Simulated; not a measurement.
KEu3:

```
Eu K
1.0
     0.00000    4.66526    4.66526
     4.66526    0.00000    4.66526
     4.66526    4.66526    0.00000
Eu K
3 1
Direct
  0.50000 0.50000 0.50000
  0.75000 0.75000 0.75000
  0.25000 0.25000 0.25000
  0.00000 0.00000 0.00000
```

The cell comes from a database or a generator and needn't be the stable form of this composition.

```yaml
Program: an electronic-structure code
Task: single point
Functional: PBE
Potentials_or_basis: built-in PAW
Cutoff: "420 eV (not typed: the program's choice for these potentials)"
k_mesh: 5 × 5 × 5
Occupations: fermi-dirac, width 0.05 eV
Spin: collinear spin, ferromagnetic start
Starting_moments: "[7.0, 7.0, 7.0, 0.0] μB"
```

On this cell: pressure -0.3 GPa; largest force zero by symmetry; net moment 22.48 μB per cell; site moments Eu +7.18, +7.15; K +0.07 μB; band gap on the k mesh none (metal or under the smearing width).

The same run follows on a disturbed copy (atoms moved at random, drawn with an rms of 0.05 Å):

```
Eu K
1.0
     0.00000    4.66526    4.66526
     4.66526    0.00000    4.66526
     4.66526    4.66526    0.00000
Eu K
3 1
Direct
  0.49888 0.50457 0.50267
  0.76702 0.74548 0.74290
  0.25879 0.25699 0.24368
  0.00099 0.00989 0.00118
```

Q: What changes?

A: The energy (extrapolated to zero smearing) moves by +2.5 meV/atom; pressure -0.3 GPa; largest force 0.134 eV/Å; net moment 22.49 μB per cell; site moments Eu +7.16, +7.13, +7.14; K +0.06 μB; band gap on the k mesh none (metal or under the smearing width).

Forces in eV/Å, atoms in the order of the input:
```
Eu  -0.080  0.032  0.076
Eu   0.121 -0.048 -0.035
Eu   0.056 -0.007 -0.052
K   -0.096  0.023  0.011
```

Caveats: spin-orbit coupling is left out, which moves the levels of the heavy elements; without U or exact exchange the f levels are misplaced, which can close gaps and shift moments and volumes.

Cost: of two timed runs behind this (PBE single point; inputs of 4 atoms), the shorter took 8.9 s of wall time and the longer 65 s, on 2 threads of Intel Xeon 6975P-C (Granite Rapids). Launch command: `dft run input.yaml --threads 2 --pin off --max-ram 5120MiB --backend cpu --events-out ev --progress --plain --runs-dir out`. The hosts were shared with other jobs. The program was a development build.
